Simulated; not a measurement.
# TiTc (Pm-3m): relaxation of cell and atoms with r2SCAN

Aim: the relaxation of cell and atoms of TiTc with r2SCAN.

Program: an electronic-structure code. These are calculated values, not measurements. Logs are shortened: lines on timing, memory, paths and dates and some standing lists are left out, and cuts for length are marked.

## Step 1: The structure

Symmetry: Pm-3m, No. 221, cubic system. Conventional cell: a = 3.110 Å, b = 3.110 Å, c = 3.110 Å, α = 90.00°, β = 90.00°, γ = 90.00°. Tc (site symmetry m-3m) is surrounded by 8 Ti at 2.69 Å. Around Ti (site symmetry m-3m) lie 8 Tc at 2.69 Å.

## Step 2: Relaxation of cell and atoms, r2SCAN, target pressure 30 GPa, at which the enthalpy is minimised

Input file input.yaml:

```yaml
crystal:
  lattice:
    - [3.11, 0.0, 0.0]
    - [0.0, 3.11, 0.0]
    - [0.0, 0.0, 3.11]
  atoms:
    - { symbol: Tc, position: [0.0, 0.0, 0.0] }
    - { symbol: Ti, position: [0.5, 0.5, 0.5] }
hamiltonian:
  xc: r2scan
  pseudopotentials: { kind: paw }
kpoints:
  mp_grid: { grid: [9, 9, 9] }
scf:
  occupations: { method: fermi_dirac, width: 0.05 }
output:
  forces: true
  stress: true
  eigenvalues: true
relax:
  f_tol: 0.01
  max_steps: 40
  cell: { stress_tol: 0.05, p_target: 30.0 }
```

Potentials or basis: built-in PAW earlier set.

The run is started by

```
> dft run input.yaml --threads 2 --pin off --max-ram 5632MiB --backend cpu --events-out ev --progress --plain --runs-dir out
```

Log:

```text
Warning: RAYON_NUM_THREADS=2 ignored (pool sized by the plan → 2); use --threads N
Engine: dft, aarch64-unknown-linux-gnu
Pseudopotentials: kind: paw
Pseudopotential: Tc, paw, valence charge 15, recommended cutoff 500 eV (normal), Tc.paw
Pseudopotential: Ti, paw, valence charge 12, recommended cutoff 500 eV (meta_gga), Ti.paw
Functional definition: r2SCAN
  parameter k0 = 0.174
  parameter k1 = 0.065
  parameter a1 = 4.9479
  exchange = r2scan_x(k0 = k0, k1 = k1, a1 = a1)
  correlation = r2scan_c
Crystal: 2 atoms, lattice volume = 30.080 Å³
Basis set: ecut = 500 eV, 751 PW (Γ), exchange–correlation on 96×96×96 points (64 copies of the dense FFT grid, shifted against one another)
Bands: 18, of which v1, the nominal top of the filled ones, is band 14 counted from 1 (13 counted from 0)
Symmetry: 48 space group operations
Space group: Pm-3m (ITA 221), of the structure as read, at distance tolerance 3.1e-5 Å
k-points: 35 of 729
Non-local potential: Tc, projectors of the file, l = 0: 3, l = 1: 3, l = 2: 2, l = 3: 2
Non-local potential: Ti, projectors of the file, l = 0: 3, l = 1: 2, l = 2: 3, l = 3: 1
PAW form: soft (Blöchl's): semilocal exchange-correlation on the pseudo side does not see the compensation charge
PAW frozen core: Tc, regenerated for the run's functional (the file was generated under x = pbe(κ = 0.804, μ = 0.2195149727645171), c = pbe(β = 0.06672455060314922))
PAW frozen core: Ti, regenerated for the run's functional (the file was generated under x = pbe(κ = 0.804, μ = 0.2195149727645171), c = pbe(β = 0.06672455060314922))
PAW one-centre angular grid: Tc, 590 points (default); XC on 160 Gauss nodes
PAW one-centre angular grid: Ti, 590 points (default); XC on 160 Gauss nodes
Initial density: superposition of atomic densities (chi_scale 0.1, normalization cell, long waves kept (reshape's long-wave potential 0.00 eV rms))
Initial wavefunctions: pseudopotential atomic-orbital guess
Functional: x = r2scan, c = r2scan; τ floored in thin density (d = 2e-4 eV/Å³)
SCF iter   1: F=—  HF=-7915.273629 eV  |F-HF|=—  |Δ(HF+E_count)|=         —  Δρ=6.65e-2  dr2=1.10e0  dr2_τ=7.84e-2  ethr=3.10e-3  ⟨swp⟩=4.3  Hψ=2524  notcnv=0
preconditioner: auto → none  [metal: Δε(μ)=0.079 eV  Ē_g=4.964 eV  σ=0.050 eV  W_gap=0.37  n_scr=6 (ndim 8)  ℏωp=22.5 eV  f_vac=0.000  D(μ)=0.96/eV (n_scr^D=6)  sad-step TF]
SCF iter   2: F=—  HF=-7915.069594 eV  |F-HF|=—  |Δ(HF+E_count)|=   2.04e-1  Δρ=3.12e-2  dr2=2.09e-1  dr2_τ=1.62e-2  ethr=3.10e-3  ⟨swp⟩=2.7  Hψ=1332  notcnv=0
SCF iter   3: F=—  HF=-7915.097184 eV  |F-HF|=—  |Δ(HF+E_count)|=   2.76e-2  Δρ=2.77e-2  dr2=4.10e-1  dr2_τ=5.39e-2  ethr=7.75e-4  ⟨swp⟩=2.1  Hψ=1241  notcnv=0
SCF iter   4: F=—  HF=-7915.071080 eV  |F-HF|=—  |Δ(HF+E_count)|=   2.61e-2  Δρ=2.04e-2  dr2=1.86e-1  dr2_τ=2.41e-2  ethr=7.75e-4  ⟨swp⟩=2.2  Hψ=1011  notcnv=0
SCF iter   5: F=—  HF=-7915.059546 eV  |F-HF|=—  |Δ(HF+E_count)|=   1.15e-2  Δρ=7.53e-3  dr2=2.37e-2  dr2_τ=2.90e-4  ethr=6.89e-4  ⟨swp⟩=2.0  Hψ=932  notcnv=0
SCF iter   6: F=—  HF=-7915.058793 eV  |F-HF|=—  |Δ(HF+E_count)|=   7.52e-4  Δρ=2.29e-3  dr2=2.53e-3  dr2_τ=3.91e-5  ethr=8.77e-5  ⟨swp⟩=2.0  Hψ=820  notcnv=0
SCF iter   7: F=—  HF=-7915.058612 eV  |F-HF|=—  |Δ(HF+E_count)|=   1.81e-4  Δρ=3.01e-4  dr2=4.47e-5  dr2_τ=2.95e-7  ethr=9.36e-6  ⟨swp⟩=1.7  Hψ=657  notcnv=0
SCF iter   8: F=—  HF=-7915.058616 eV  |F-HF|=—  |Δ(HF+E_count)|=   3.36e-6  Δρ=2.27e-5  dr2=1.83e-7  dr2_τ=2.45e-9  ethr=1.65e-7  ⟨swp⟩=1.9  Hψ=706  notcnv=0
SCF iter   9: F=-7915.058616 eV  HF=-7915.058616 eV  |F-HF|=5.46e-12  |Δ(HF+E_count)|=   2.95e-8  Δρ=8.38e-7  dr2=8.00e-11  dr2_τ=4.63e-11  ethr=3.70e-10  ⟨swp⟩=4.5  Hψ=2150  notcnv=0
SCF 1 converged in 9 iterations: F = -7915.058616 eV  dr2 = 8.00e-11
relax step   1: F+E_penalty+E_count = -7915.05861561 eV  Δ(F+E_penalty+E_count) = +0.000e0 eV  max|allowed force component| = 2.557e-29 eV/Å  Δτ_max = 0.0000 Å  P = -3.877 GPa  Ω = 30.080 Å³  (9 SCF iters, dr2 threshold 1.00e-7 eV, accepted)
Crystal: 2 atoms, lattice volume = 25.892 Å³
Basis set: ecut = 500 eV, 691 PW (Γ), exchange–correlation on 96×96×96 points (64 copies of the dense FFT grid, shifted against one another)
Initial density: handed on by an earlier stage of this run
Initial wavefunctions: those handed on with the density
iter 1 solved again at ethr=3.68e-4 eV; its pass at ethr=3.10e-3 eV (dr2=9.94e-2 eV) is discarded
SCF iter   1: F=—  HF=-7914.089029 eV  |F-HF|=—  |Δ(HF+E_count)|=         —  Δρ=1.64e-2  dr2=1.00e-1  dr2_τ=9.85e-1  ethr=3.68e-4  ⟨swp⟩=1.0  Hψ=3765  notcnv=0
preconditioner: auto → none  [metal: Δε(μ)=0.047 eV  Ē_g=5.389 eV  σ=0.050 eV  W_gap=0.23  n_scr=6 (ndim 8)  ℏωp=24.2 eV  f_vac=0.000  D(μ)=1.30/eV (n_scr^D=18)]
SCF iter   2: F=—  HF=-7914.800435 eV  |F-HF|=—  |Δ(HF+E_count)|=   7.11e-1  Δρ=4.49e-2  dr2=8.83e-1  dr2_τ=1.34e-1  ethr=3.68e-4  ⟨swp⟩=2.7  Hψ=1298  notcnv=0  recentre
SCF iter   3: F=—  HF=-7914.692597 eV  |F-HF|=—  |Δ(HF+E_count)|=   1.08e-1  Δρ=3.35e-3  dr2=1.57e-3  dr2_τ=4.04e-4  ethr=3.68e-4  ⟨swp⟩=2.5  Hψ=1235  notcnv=0
SCF iter   4: F=—  HF=-7914.696403 eV  |F-HF|=—  |Δ(HF+E_count)|=   3.81e-3  Δρ=6.02e-3  dr2=1.55e-2  dr2_τ=1.54e-3  ethr=5.81e-6  ⟨swp⟩=2.0  Hψ=1332  notcnv=0
SCF iter   5: F=—  HF=-7914.695377 eV  |F-HF|=—  |Δ(HF+E_count)|=   1.03e-3  Δρ=1.08e-3  dr2=4.34e-4  dr2_τ=7.72e-5  ethr=5.81e-6  ⟨swp⟩=2.0  Hψ=1083  notcnv=0
SCF iter   6: F=—  HF=-7914.695366 eV  |F-HF|=—  |Δ(HF+E_count)|=   1.10e-5  Δρ=9.40e-4  dr2=3.45e-4  dr2_τ=3.28e-5  ethr=1.61e-6  ⟨swp⟩=1.0  Hψ=630  notcnv=0
SCF iter   7: F=—  HF=-7914.695366 eV  |F-HF|=—  |Δ(HF+E_count)|=   6.55e-7  Δρ=3.71e-4  dr2=5.06e-5  dr2_τ=4.96e-6  ethr=1.28e-6  ⟨swp⟩=1.2  Hψ=639  notcnv=0
SCF iter   8: F=—  HF=-7914.695366 eV  |F-HF|=—  |Δ(HF+E_count)|=   3.41e-8  Δρ=8.50e-5  dr2=2.62e-6  dr2_τ=2.69e-7  ethr=1.87e-7  ⟨swp⟩=1.7  Hψ=669  notcnv=0
SCF iter   9: F=-7914.695366 eV  HF=-7914.695366 eV  |F-HF|=6.78e-9  |Δ(HF+E_count)|=   1.72e-7  Δρ=5.37e-6  dr2=1.02e-8  dr2_τ=9.57e-10  ethr=7.41e-10  ⟨swp⟩=3.0  Hψ=2308  notcnv=0
SCF 2 converged in 9 iterations: F = -7914.695366 eV  dr2 = 1.02e-8
relax step   2: F+E_penalty+E_count = -7914.69536592 eV  Δ(F+E_penalty+E_count) = +3.632e-1 eV  max|allowed force component| = 4.602e-30 eV/Å  Δτ_max = 0.0000 Å  P = +36.627 GPa  Ω = 25.892 Å³  energy of the carried Pulay correction = +2.303e-3 eV  (9 SCF iters, dr2 threshold 2.00e-7 eV, accepted)
Crystal: 2 atoms, lattice volume = 26.495 Å³
iter 1 solved again at ethr=9.69e-6 eV; its pass at ethr=3.10e-3 eV (dr2=2.62e-3 eV) is discarded
SCF iter   1: F=—  HF=-7914.794145 eV  |F-HF|=—  |Δ(HF+E_count)|=         —  Δρ=2.79e-3  dr2=2.81e-3  dr2_τ=2.56e-2  ethr=9.69e-6  ⟨swp⟩=1.0  Hψ=3589  notcnv=0
preconditioner: auto → none  [metal: Δε(μ)=0.109 eV  Ē_g=5.244 eV  σ=0.050 eV  W_gap=0.49  n_scr=6 (ndim 8)  ℏωp=23.9 eV  f_vac=0.000  D(μ)=1.20/eV (n_scr^D=6)]
SCF iter   2: F=—  HF=-7914.820969 eV  |F-HF|=—  |Δ(HF+E_count)|=   2.68e-2  Δρ=7.48e-3  dr2=2.53e-2  dr2_τ=4.16e-3  ethr=9.69e-6  ⟨swp⟩=2.1  Hψ=1264  notcnv=0  recentre
SCF iter   3: F=—  HF=-7914.817995 eV  |F-HF|=—  |Δ(HF+E_count)|=   2.97e-3  Δρ=6.28e-4  dr2=5.09e-5  dr2_τ=1.90e-5  ethr=9.69e-6  ⟨swp⟩=2.9  Hψ=1272  notcnv=0
SCF iter   4: F=—  HF=-7914.818040 eV  |F-HF|=—  |Δ(HF+E_count)|=   4.51e-5  Δρ=3.78e-4  dr2=1.64e-5  dr2_τ=5.85e-6  ethr=1.89e-7  ⟨swp⟩=2.2  Hψ=911  notcnv=0
SCF iter   5: F=—  HF=-7914.818078 eV  |F-HF|=—  |Δ(HF+E_count)|=   3.80e-5  Δρ=1.19e-4  dr2=5.13e-6  dr2_τ=9.43e-7  ethr=6.09e-8  ⟨swp⟩=2.0  Hψ=957  notcnv=0
SCF iter   6: F=—  HF=-7914.818077 eV  |F-HF|=—  |Δ(HF+E_count)|=   8.71e-7  Δρ=2.92e-5  dr2=2.16e-7  dr2_τ=5.12e-8  ethr=1.90e-8  ⟨swp⟩=2.6  Hψ=818  notcnv=0
SCF iter   7: F=-7914.818077 eV  HF=-7914.818077 eV  |F-HF|=1.16e-8  |Δ(HF+E_count)|=   1.55e-8  Δρ=1.07e-5  dr2=2.28e-8  dr2_τ=6.00e-9  ethr=7.41e-10  ⟨swp⟩=4.1  Hψ=1885  notcnv=0
SCF 3 converged in 7 iterations: F = -7914.818077 eV  dr2 = 2.28e-8
relax step   3: F+E_penalty+E_count = -7914.81807717 eV  Δ(F+E_penalty+E_count) = -1.227e-1 eV  max|allowed force component| = 2.104e-30 eV/Å  Δτ_max = 0.0000 Å  P = +28.864 GPa  Ω = 26.495 Å³  energy of the carried Pulay correction = +1.950e-3 eV  (7 SCF iters, dr2 threshold 2.00e-7 eV, accepted)
Crystal: 2 atoms, lattice volume = 26.405 Å³
iter 1 solved again at ethr=2.39e-7 eV; its pass at ethr=3.10e-3 eV (dr2=6.44e-5 eV) is discarded
SCF iter   1: F=—  HF=-7914.801084 eV  |F-HF|=—  |Δ(HF+E_count)|=         —  Δρ=4.05e-4  dr2=6.06e-5  dr2_τ=5.53e-4  ethr=2.39e-7  ⟨swp⟩=2.0  Hψ=3544  notcnv=0
preconditioner: auto → none  [metal: Δε(μ)=0.108 eV  Ē_g=5.276 eV  σ=0.050 eV  W_gap=0.49  n_scr=6 (ndim 8)  ℏωp=24.0 eV  f_vac=0.000  D(μ)=1.20/eV (n_scr^D=6)]
SCF iter   2: F=—  HF=-7914.801658 eV  |F-HF|=—  |Δ(HF+E_count)|=   5.73e-4  Δρ=1.11e-3  dr2=5.55e-4  dr2_τ=8.94e-5  ethr=2.24e-7  ⟨swp⟩=2.1  Hψ=1114  notcnv=0  recentre
SCF iter   3: F=—  HF=-7914.801592 eV  |F-HF|=—  |Δ(HF+E_count)|=   6.57e-5  Δρ=7.83e-5  dr2=8.65e-7  dr2_τ=3.64e-7  ethr=2.24e-7  ⟨swp⟩=2.3  Hψ=910  notcnv=0
SCF iter   4: F=—  HF=-7914.801593 eV  |F-HF|=—  |Δ(HF+E_count)|=   9.31e-7  Δρ=5.10e-5  dr2=3.02e-7  dr2_τ=1.03e-7  ethr=7.41e-10  ⟨swp⟩=5.2  Hψ=2582  notcnv=0
SCF iter   5: F=-7914.801593 eV  HF=-7914.801593 eV  |F-HF|=1.11e-8  |Δ(HF+E_count)|=   5.39e-7  Δρ=2.69e-5  dr2=1.59e-7  dr2_τ=1.71e-8  ethr=7.41e-10  ⟨swp⟩=5.0  Hψ=2480  notcnv=0
SCF 4 converged in 5 iterations: F = -7914.801593 eV  dr2 = 1.59e-7
relax step   4: F+E_penalty+E_count = -7914.80159344 eV  Δ(F+E_penalty+E_count) = +1.648e-2 eV  max|allowed force component| = 9.598e-30 eV/Å  Δτ_max = 0.0000 Å  P = +29.974 GPa  Ω = 26.405 Å³  energy of the carried Pulay correction = +2.002e-3 eV  (5 SCF iters, dr2 threshold 2.00e-7 eV, accepted)
Initial wavefunctions: pseudopotential atomic-orbital guess (no wavefunctions were taken with the density)
iter 1 solved again at ethr=1.75e-8 eV; its pass at ethr=3.10e-3 eV (dr2=4.73e-6 eV) is discarded
SCF iter   1: F=—  HF=-7914.799908 eV  |F-HF|=—  |Δ(HF+E_count)|=         —  Δρ=3.97e-4  dr2=4.34e-6  dr2_τ=4.56e-5  ethr=1.75e-8  ⟨swp⟩=3.2  Hψ=4457  notcnv=0
preconditioner: auto → none  [metal: Δε(μ)=0.107 eV  Ē_g=5.274 eV  σ=0.050 eV  W_gap=0.49  n_scr=6 (ndim 8)  ℏωp=24.0 eV  f_vac=0.000  D(μ)=1.20/eV (n_scr^D=6)]
SCF iter   2: F=—  HF=-7914.799914 eV  |F-HF|=—  |Δ(HF+E_count)|=   6.12e-6  Δρ=1.96e-4  dr2=1.37e-6  dr2_τ=1.46e-6  ethr=1.61e-8  ⟨swp⟩=2.7  Hψ=1120  notcnv=0
SCF iter   3: F=—  HF=-7914.799918 eV  |F-HF|=—  |Δ(HF+E_count)|=   3.19e-6  Δρ=2.08e-4  dr2=1.84e-5  dr2_τ=2.07e-6  ethr=5.06e-9  ⟨swp⟩=2.2  Hψ=1058  notcnv=0  recentre
SCF iter   4: F=—  HF=-7914.799915 eV  |F-HF|=—  |Δ(HF+E_count)|=   2.13e-6  Δρ=2.00e-5  dr2=1.08e-7  dr2_τ=3.68e-8  ethr=5.06e-9  ⟨swp⟩=2.1  Hψ=952  notcnv=0
SCF iter   5: F=—  HF=-7914.799915 eV  |F-HF|=—  |Δ(HF+E_count)|=   1.77e-9  Δρ=7.87e-6  dr2=3.96e-9  dr2_τ=2.93e-9  ethr=4.01e-10  ⟨swp⟩=1.9  Hψ=669  notcnv=0
SCF iter   6: F=—  HF=-7914.799915 eV  |F-HF|=—  |Δ(HF+E_count)|=   3.39e-9  Δρ=3.06e-6  dr2=2.88e-9  dr2_τ=5.94e-10  ethr=1.47e-11  ⟨swp⟩=2.0  Hψ=1105  notcnv=0
SCF iter   7: F=—  HF=-7914.799915 eV  |F-HF|=—  |Δ(HF+E_count)|=  2.01e-10  Δρ=1.18e-6  dr2=4.40e-10  dr2_τ=1.89e-11  ethr=1.07e-11  ⟨swp⟩=2.4  Hψ=921  notcnv=0
SCF iter   8: F=-7914.799915 eV  HF=-7914.799915 eV  |F-HF|=1.82e-12  |Δ(HF+E_count)|=  1.36e-11  Δρ=1.25e-7  dr2=4.96e-12  dr2_τ=2.71e-13  ethr=1.00e-12  ⟨swp⟩=3.5  Hψ=2781  notcnv=0
SCF 5 converged in 8 iterations: F = -7914.799915 eV  dr2 = 4.96e-12
relax step   5: F+E_penalty+E_count = -7914.79991548 eV  Δ(F+E_penalty+E_count) = +1.678e-3 eV  max|allowed force component| = 7.593e-30 eV/Å  Δτ_max = 0.0000 Å  P = +29.953 GPa  Ω = 26.405 Å³  stress off target by 4.69e-2 GPa  SCF on the basis re-selected at this cell (its energy is not comparable with the rows above)  (8 SCF iters)
basis re-selected at this cell: Δ(F+E_penalty+E_count) = +1.678e-3 eV, ΔP = -0.021 GPa vs the last step (what re-selecting the basis moved, of the pressure what is left beyond the Pulay correction that the steps carried, after the strain that the cell walked since its last selection, with what the two solves' SCF thresholds leave and, on support functions, any second-order correction that the steps lacked; it is no measure of the basis error at this ecutwfc). This SCF's stress stands 4.69e-2 GPa from its target on what of the cell is left free (relax.cell.stress_tol is 5.00e-2 GPa) and its largest allowed force component is 7.59e-30 eV/Å (relax.f_tol is 1.00e-2 eV/Å): within both
SCF converged after 8 iterations
Free energy (F): -7914.799915 eV
Harris-Foulkes:  -7914.799915 eV  (|F-HF|=1.82e-12)
Internal energy: -7914.789979 eV  (E = F + TS)
E sigma→0 (E₀):  -7914.794947 eV
Entropy (-TS):   -0.009937 eV (-4.968 meV/atom)
Fermi energy:    20.913486 eV
--- Per-component energies (eV) ---
  E_band       = -152.155102
  E_kinetic    = 909.113700
  E_local      = -1790.398605  (includes V_loc(G=0)·N_el)
  E_nonlocal   = 291.650742
  E_hartree    = 588.570569
  E_xc         = -331.792562
  E_vxc        = -471.643884  (∫ρ·V_xc dr)
  E_paw        = -4352.043482  (= ΣΔE_a)
  E_vpaw       = -300.110152  (= ΣTr[D̂ρ^β])
  E_aug_tail   = 0.000063  (compensation charges beyond the density's cutoff)
  E_vtau       = 32.091829  (kinetic-family band-sum trace: ∫τ·v_τ [+ j·A + Jᵃ·Aᵃ] dr)
  E_ewald      = -3229.393405
  E_core_change = -0.496999  (= ΣΔE_core)
  E_smearing   = -0.009937  (= −TS)
  E_closure    = 0.000000  (closes the sum)
  Σ components = -7914.799915   (vs F -7914.799915, Δ=0.00e0)
--- Forces (eV/Å), atoms counted from 1 ---
  atom   1  Tc     0.00000000     0.00000000    -0.00000000
  atom   2  Ti    -0.00000000    -0.00000000    -0.00000000
  max |Σ_I F_I| component: 1.22e-29 eV/Å
--- Stress (GPa, compression-positive) ---
       29.953056      -0.000000       0.000000
       -0.000000      29.953056      -0.000000
        0.000000      -0.000000      29.953056
  P = ⅓ Tr σ = 29.9531 GPa (299.531 kbar)
--- Band table (eV; the first three rows and the last of 35) ---
  k-point 0: bands = ["-47.1092", "-37.4093", "-18.3668", "-18.3668", "-18.3668", "-12.4675", "-12.4675", "-12.4675", "13.8593", "15.9617", "15.9617", "20.5760", "20.5760", "20.5760", "24.0768", "24.0768", "26.0603", "26.0603"]
  k-point 1: bands = ["-47.1049", "-37.4075", "-18.4013", "-18.3587", "-18.3587", "-12.5158", "-12.4728", "-12.4728", "14.1612", "16.1151", "16.2153", "20.5248", "20.5248", "20.6891", "23.7353", "24.1940", "25.4609", "25.4609"]
  k-point 2: bands = ["-47.0940", "-37.4027", "-18.4876", "-18.3379", "-18.3379", "-12.6369", "-12.4863", "-12.4863", "14.9855", "16.5613", "16.8969", "20.4172", "20.4172", "21.0142", "22.8370", "24.3014", "24.3014", "24.5078"]
  k-point 34: bands = ["-47.0139", "-37.3206", "-18.6058", "-18.5983", "-18.5983", "-12.8001", "-12.8001", "-12.7864", "17.8442", "18.0274", "18.0274", "20.2051", "20.2051", "20.2248", "23.8491", "23.8491", "25.3253", "25.3253"]
--- Relaxed structure (4 steps of the walk, 4 accepted, 1 SCFs on fresh bases) ---
  F+E_penalty+E_count = -7914.79991548 eV   max|allowed force component| = 7.593e-30 eV/Å   (the final SCF, on the basis selected at the relaxed cell)
  cell:  # Å, volume = 26.4052 Å³
    - [2.9778079070902472, 1.9500040686920763e-33, 1.0111132208032988e-33]
    - [1.8216087390662607e-33, 2.9778079070902472, 1.6049416203226965e-35]
    - [1.0111132208032988e-33, 1.6049416203226965e-35, 2.9778079070902472]
  atoms:
    - { symbol: Tc, position: [-1.4449635166893382e-34, 1.2256386971918543e-35, 1.5481751964528208e-35] }
    - { symbol: Ti, position: [0.5, 0.5, 0.5] }
```

It took 7 s on 2 threads of Arm Neoverse V2, shared host; peak memory 0.38 GiB.

What came out:

```
Free energy                                            : -7914.7999 eV
Relaxed volume                                         : 13.20 Å³/atom
Relaxed cell                                           : a = 2.978 Å, b = 2.978 Å, c = 2.978 Å, α = 90.00°, β = 90.00°, γ = 90.00°
Space group after relaxing (to 0.05 Å)                 : Pm-3m (No. 221)
Energy change on relaxing (the enthalpy is what falls) : +129.4 meV/atom
Ionic steps                                            : 5
Pressure after relaxing                                : 30.0 GPa
Band gap on the k mesh                                 : none (metal or under the smearing width)
```

Step by step:
| step | energy change (eV) | largest force (eV/Å) | volume (Å³) |
| --- | --- | --- | --- |
| 1 | 0.0000 | 0.0000 | 30.08 |
| 2 | 0.3633 | 0.0000 | 25.89 |
| 3 | 0.2405 | 0.0000 | 26.50 |
| 4 | 0.2570 | 0.0000 | 26.41 |
| 5 | 0.2587 | 0.0000 | 26.41 |

Final structure:
```yaml
crystal:
  lattice:
    - [2.97781, 0.00000, 0.00000]
    - [0.00000, 2.97781, 0.00000]
    - [0.00000, 0.00000, 2.97781]
  atoms:
    - { symbol: Tc, position: [0.00000, 0.00000, 0.00000] }
    - { symbol: Ti, position: [0.50000, 0.50000, 0.50000] }
```

Levels at points of the mesh, in eV from the Fermi level:
```
           k point  band 10  band 11  band 12  band 13  band 14  band 15  band 16  band 17  band 18
(0.00, 0.00, 0.00)    -4.95    -4.95    -0.34    -0.34    -0.34     3.16     3.16     5.15     5.15
```

Caveat: the plane-wave basis is chosen anew once the cell has moved, so the energies of steps on either side of that aren't comparable; the PAW data sets come from PBE, with cores solved anew for the run's functional, which leaves a small shift of forces and pressure.
